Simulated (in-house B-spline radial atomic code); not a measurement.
**Fr³⁰⁺: ionisation energy by several methods**

Aim: the ionisation energy of Fr³⁰⁺ by several methods, each as the difference of two self-consistent energies (Fr³⁰⁺ and the next ion, [Kr] 4d10 4f10).

Program: in-house B-spline radial atomic code version 1. Level of theory: Dirac-Coulomb, several functionals; spherical all-electron atom at the radial basis limit. These are calculated values, not measurements, unless marked.

### Step 1. Starting point

```
element       : francium (Z = 87)
charge        : +30
electrons     : 57
configuration : [Kr] 4d10 4f11
nucleus       : Fermi, rms radius 5.695 fm
```

Outer shells as boxes (Hund's rule):

[Kr] 4d10 4f11
```
[Kr] core
4d [↑↓][↑↓][↑↓][↑↓][↑↓]
4f [↑↓][↑↓][↑↓][↑↓][↑ ][↑ ][↑ ]
```

The boxes only draw the filling; these runs are spin-restricted and spherical.

### Step 2. OLYP, a GGA

Settings, as recorded:

```ini
Z = 87
electrons = 57.0
configuration = [Kr] 4d10 4f11
hamiltonian = dirac
method = optx,lyp
spin_polarised = False
nucleus = fermi
rms_radius = 5.6951
mass_number = 223
atomic_mass = 223.019734241
speed_of_light = 137.035999084
```

The run is started by

```sh
> python run_scf.py task.json out
```

The settings of every run stand in task.json; they run in order.

From the run's result record (rounded, not every field):

```text
status: converged
scf [iteration, energy, orbital gradient]:
  - [1, -23741.1169683, 5.54]
  - [2, -23861.368842, 2.48]
  - [3, -23892.8367534, 0.747]
  - [4, -23895.595708, 0.204]
  - [5, -23895.7485371, 0.0926]
  - [6, -23895.8017594, 0.00347]
  - [7, -23895.8018038, 6.25e-05]
  - [8, -23895.8018038, 4.09e-06]
  - [9, -23895.8018038, 6.41e-08]
energy [hartree]: {"total": -23895.8018038, "kinetic": 28505.7932776, "nuclear": -59005.0375732, "coulomb": 7007.58048813, "xc": -404.137996379}
breit [hartree]: {"gaunt": 34.00414, "retardation": -3.588298, "frequency_dependence": -0.747786}
qed [hartree]: {"self_energy": 26.70076, "uehling": -6.136407, "wichmann_kroll": 0.3052891}
recoil [hartree]: 0.03455085
total_with_corrections [hartree]: -23845.2295572
orbitals [hartree, bohr; first row names the columns]:
  - ["name", "occ", "eps", "<r>", "<r^2>", "<1/r>", "r_max", "density_at_nucleus", "small_component", "breit_shift", "self_energy", "hyperfine_A/g_I (MHz)"]
  - ["1s1/2", 2.0, -3750.0888, 0.014807, 0.00030584, 111.25, 0.008955, 1480500.0, 0.1118, 15.426, 10.302, 336490000.0]
  - ["2s1/2", 2.0, -713.88315, 0.061472, 0.0045433, 27.826, 0.052768, 239760.0, 0.026093, 2.0911, 1.6526, 50636000.0]
  - ["2p1/2", 2.0, -688.96191, 0.050094, 0.0031625, 27.794, 0.038149, 22647.0, 0.026229, 3.3104, 0.19645, 16659000.0]
  - ["2p3/2", 4.0, -582.0116, 0.059639, 0.0043329, 21.372, 0.046448, "-", 0.022648, 2.1355, 0.21551, 1327300.0]
  - ["3s1/2", 2.0, -201.45998, 0.15956, 0.029276, 10.197, 0.14847, 56496.0, 0.0089093, 0.49387, 0.39274, 11796000.0]
  - ["3p1/2", 2.0, -190.07618, 0.15026, 0.026416, 10.112, 0.1378, 6009.6, 0.0088666, 0.7404, 0.060993, 3949400.0]
  - ["3p3/2", 4.0, -165.6942, 0.16741, 0.032559, 8.4226, 0.15436, "-", 0.007823, 0.4845, 0.059605, 314290.0]
  - ["3d3/2", 4.0, -147.19669, 0.14476, 0.024577, 8.3255, 0.11916, "-", 0.0077128, 0.42288, -0.00095644, 165820.0]
  - ["3d5/2", 6.0, -142.09788, 0.1499, 0.026224, 7.9656, 0.12363, "-", 0.0074424, 0.33148, 0.010782, 62988.0]
  - ["4s1/2", 2.0, -72.753235, 0.34354, 0.13315, 4.4456, 0.32906, 15634.0, 0.0032834, 0.13962, 0.10812, 3255000.0]
  - ["4p1/2", 2.0, -67.67339, 0.34179, 0.13281, 4.3474, 0.32506, 1662.9, 0.0031959, 0.19909, 0.016272, 1065900.0]
  - ["4p3/2", 4.0, -61.16306, 0.37367, 0.15824, 3.7753, 0.35642, "-", 0.0028181, 0.12712, 0.015859, 84700.0]
  - ["4d3/2", 4.0, -52.926406, 0.36882, 0.15616, 3.6148, 0.34357, "-", 0.002638, 0.101, 6.0927e-05, 41443.0]
  - ["4d5/2", 6.0, -51.667447, 0.3781, 0.16385, 3.4934, 0.35256, "-", 0.0025457, 0.077833, 0.0029132, 15715.0]
  - ["4f5/2", 4.7143, -40.9794, 0.36084, 0.15039, 3.2588, 0.29868, "-", 0.0022473, 0.051041, -0.00061294, 7892.2]
  - ["4f7/2", 6.2857, -40.644755, 0.36506, 0.15373, 3.2146, 0.30243, "-", 0.0022108, 0.039698, 0.00049683, 4219.0]
sum_r [bohr^k]: {"-1": 678.3134, "1": 13.86401, "2": 4.978561}
density_at_nucleus [bohr^-3]: 3645365.0
radius_at_0.001 [bohr]: 1.171
radius_enclosing_fraction [bohr]: {"0.5": 0.2133, "0.9": 0.4739, "0.99": 0.6893}
slater [hartree]:
  F0(4d3/2,4d3/2): 2.4343
  F2(4d3/2,4d3/2): 1.2384
  F0(4d3/2,4d5/2): 2.4033
  F2(4d3/2,4d5/2): 1.224
  G2(4d3/2,4d5/2): 1.2164
  G4(4d3/2,4d5/2): 0.82367
  F0(4d3/2,4f5/2): 2.4524
  F2(4d3/2,4f5/2): 1.2249
  G1(4d3/2,4f5/2): 1.3317
  G3(4d3/2,4f5/2): 0.89232
  F0(4d3/2,4f7/2): 2.4391
  F2(4d3/2,4f7/2): 1.2232
  G3(4d3/2,4f7/2): 0.89032
  G5(4d3/2,4f7/2): 0.64601
  F0(4d5/2,4d5/2): 2.3739
  F2(4d5/2,4d5/2): 1.2122
  F4(4d5/2,4d5/2): 0.8206
  F0(4d5/2,4f5/2): 2.4196
  F2(4d5/2,4f5/2): 1.2036
  F4(4d5/2,4f5/2): 0.78021
  G1(4d5/2,4f5/2): 1.2812
  G3(4d5/2,4f5/2): 0.86349
  G5(4d5/2,4f5/2): 0.62821
  F0(4d5/2,4f7/2): 2.4069
  F2(4d5/2,4f7/2): 1.2026
  F4(4d5/2,4f7/2): 0.78122
  G1(4d5/2,4f7/2): 1.2913
  G3(4d5/2,4f7/2): 0.86985
  G5(4d5/2,4f7/2): 0.63274
  F0(4f5/2,4f5/2): 2.5092
  F2(4f5/2,4f5/2): 1.3096
  F4(4f5/2,4f5/2): 0.84959
  F0(4f5/2,4f7/2): 2.4945
  F2(4f5/2,4f7/2): 1.3036
  F4(4f5/2,4f7/2): 0.84608
  G2(4f5/2,4f7/2): 1.2929
  G4(4f5/2,4f7/2): 0.83943
  G6(4f5/2,4f7/2): 0.61273
  F0(4f7/2,4f7/2): 2.4802
  F2(4f7/2,4f7/2): 1.298
  F4(4f7/2,4f7/2): 0.8429
  F6(4f7/2,4f7/2): 0.61531
ionisation_energy [hartree]: 41.8757997
ionisation_energy_with_corrections [hartree]: 41.87167
```

Wall time 2 s (1 thread, shared host).

The run also solves the next ion with the same method; the record keeps the difference, ionisation_energy. radius_at_0.001 is where the density falls to 0.001 electrons per bohr³.

Radial density 4πr²n(r) and radial functions P(r) = rR(r):

```tsv
r (bohr)	4πr²n	4d5/2	4f7/2
0.00121	22.12	0.0000	0.0000
0.00174	35.43	0.0001	0.0000
0.00252	54.87	0.0004	0.0000
0.00364	79.74	0.0011	0.0000
0.00527	106.6	0.0030	0.0000
0.00761	126.5	0.0082	0.0001
0.0110	130.0	0.0219	0.0004
0.0159	119.0	0.0562	0.0014
0.0230	118.1	0.1360	0.0052
0.0332	146.6	0.3004	0.0183
0.0480	164.9	0.5865	0.0592
0.0694	138.3	0.9452	0.1721
0.100	142.3	1.1115	0.4294
0.145	149.9	0.6251	0.8982
0.210	93.80	-0.6238	1.4630
0.303	100.7	-1.7200	1.7436
0.438	68.05	-1.6160	1.4146
0.633	12.22	-0.7014	0.6892
0.916	0.4523	-0.1208	0.1630
1.32	0.002348	-0.0061	0.0138
```

On the record's full grid the radial density has clear maxima near r = 0.0092, 0.048, 0.12, 0.30 bohr.

### Step 3. BLYP, a GGA

Settings: those of step 2 with these lines changed.

```diff
@@ -4,3 +4,3 @@
 hamiltonian = dirac
-method = optx,lyp
+method = b88,lyp
 spin_polarised = False
```

Results of the run:

```text
status: converged
iterations: 9
energy [hartree]: {"total": -23889.6295782, "kinetic": 28501.4415803, "nuclear": -58995.7691029, "coulomb": 7002.47237121, "xc": -397.774426853}
breit [hartree]: {"gaunt": 34.00085, "retardation": -3.587098, "frequency_dependence": -0.7479959}
qed [hartree]: {"self_energy": 26.70968, "uehling": -6.138954, "wichmann_kroll": 0.3054068}
recoil [hartree]: 0.03454991
total_with_corrections [hartree]: -23839.0531378
orbitals [hartree, bohr; first row names the columns]:
  - ["name", "occ", "eps", "<r>"]
  - ["1s1/2", 2.0, -3750.6605, 0.014804]
  - ["2s1/2", 2.0, -713.61969, 0.061469]
  - ["2p1/2", 2.0, -688.70491, 0.050088]
  - ["2p3/2", 4.0, -581.69935, 0.059639]
  - ["3s1/2", 2.0, -201.2766, 0.15957]
  - ["3p1/2", 2.0, -189.88818, 0.15027]
  - ["3p3/2", 4.0, -165.50418, 0.16744]
  - ["3d3/2", 4.0, -146.969, 0.14482]
  - ["3d5/2", 6.0, -141.87586, 0.14996]
  - ["4s1/2", 2.0, -72.627541, 0.34369]
  - ["4p1/2", 2.0, -67.546297, 0.34198]
  - ["4p3/2", 4.0, -61.042777, 0.374]
  - ["4d3/2", 4.0, -52.799274, 0.36932]
  - ["4d5/2", 6.0, -51.54414, 0.37866]
  - ["4f5/2", 4.7143, -40.859865, 0.36161]
  - ["4f7/2", 6.2857, -40.526821, 0.36585]
sum_r [bohr^k]: {"-1": 678.2068, "1": 13.88064, "2": 4.993356}
ionisation_energy [hartree]: 41.7557174
ionisation_energy_with_corrections [hartree]: 41.7515567
```

Wall time 1.9 s (1 thread, shared host).

### Step 4. The ladder

| method | rung | total energy (hartree) | ΔSCF (eV) | with Breit, QED, recoil (eV) | −ε highest (eV) | corrected ΔSCF less tabulated (eV) |
| --- | --- | --- | --- | --- | --- | --- |
| OLYP | GGA | -23895.8018 | 1139.50 | 1139.39 | 1106.00 (4f7/2) | +29.39 |
| BLYP | GGA | -23889.6296 | 1136.23 | 1136.12 | 1102.79 (4f7/2) | +26.12 |

What this shows: Against the tabulated ionisation energy, 1110 ± 50 eV (tabulated theoretical; NIST Atomic Spectra Database), the best here is BLYP (+26.12 eV) and the worst OLYP (+29.39 eV, or 2.6 %). The table's own uncertainty is as large as these misses, so the order means little. All methods miss on the same side by much the same amount, which points to something that they share. Open shells are averaged (over orientations, and over spins where the run is restricted), while tables refer to the lowest levels.

Members of this set that are not shown: 2 used exact exchange with fractional occupations of an open shell, which is unsound here.

What each method cost (CPU seconds, one thread, shared host; runs marked * also made radial tables):

| method | CPU time | miss (eV) |
| --- | --- | --- |
| BLYP | 1.9 s | +26.12 |
| OLYP* | 2 s | +29.39 |
